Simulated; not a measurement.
# Tl2Pd under changes of volume

One of the cells (21.579 Å³/atom); the others are scaled copies at fixed shape and fractional positions:

```
Tl Pd
1.0
    -3.35600    3.35600    2.87400
     3.35600   -3.35600    2.87400
     3.35600    3.35600   -2.87400
Tl Pd
4 2
Direct
  0.83440 0.66560 0.50000
  0.33440 0.83440 0.16880
  0.16560 0.33440 0.50000
  0.66560 0.16560 0.83120
  0.75000 0.75000 0.00000
  0.25000 0.25000 0.00000
```

```yaml
Program: an electronic-structure code
Functional: PBE
Potentials_or_basis: built-in PAW
Cutoff: "420 eV (not typed: the program's choice for these potentials)"
k_mesh: 6 × 6 × 6
Occupations: fermi-dirac, width 0.05 eV
Spin: no spin polarisation
```

```tsv
volume (Å³/atom)	energy over the lowest point (meV/atom)	pressure (GPa)	largest force (eV/Å)
20.285	100.35	12.6	0.255
20.716	69.88	10.1	0.205
21.148	?	?	?
21.579	27.49	5.9	0.120
22.011	14.14	4.2	0.084
22.443	5.16	2.6	0.051
22.874	0.00	1.3	0.022
```

Problem. What does the run at 21.148 Å³/atom give?

Solution. Energy over the lowest point 45.85 meV/atom; pressure 7.8 GPa; largest force 0.160 eV/Å.

Worked out: A Birch-Murnaghan fit of order 3 (a polynomial in V^(-2/3)) to the other rows has its minimum at 23.35 Å³/atom, just outside them, with B0 = V·E''(V) = 58 GPa and B' = 6.3 at fixed shape and positions, which overstates the stiffness. It gives 45.82 meV/atom at 21.148 Å³/atom, against the run's 45.85, and -dE/dV = 7.8 GPa, against 7.8.

Energies are extrapolated to zero smearing.

Time and hardware: 7 timed runs behind this (PBE single point; inputs of 6 atoms) needed 3.3 to 4.8 s of wall time each (median 3.7 s), on 2 threads of AMD EPYC 7B13 (Zen 3). Launch command: `dft run input.yaml --threads 2 --pin off --max-ram 5120MiB --backend cpu --events-out ev --progress --plain --runs-dir out`. The hosts were shared with other jobs. The program was a development build.
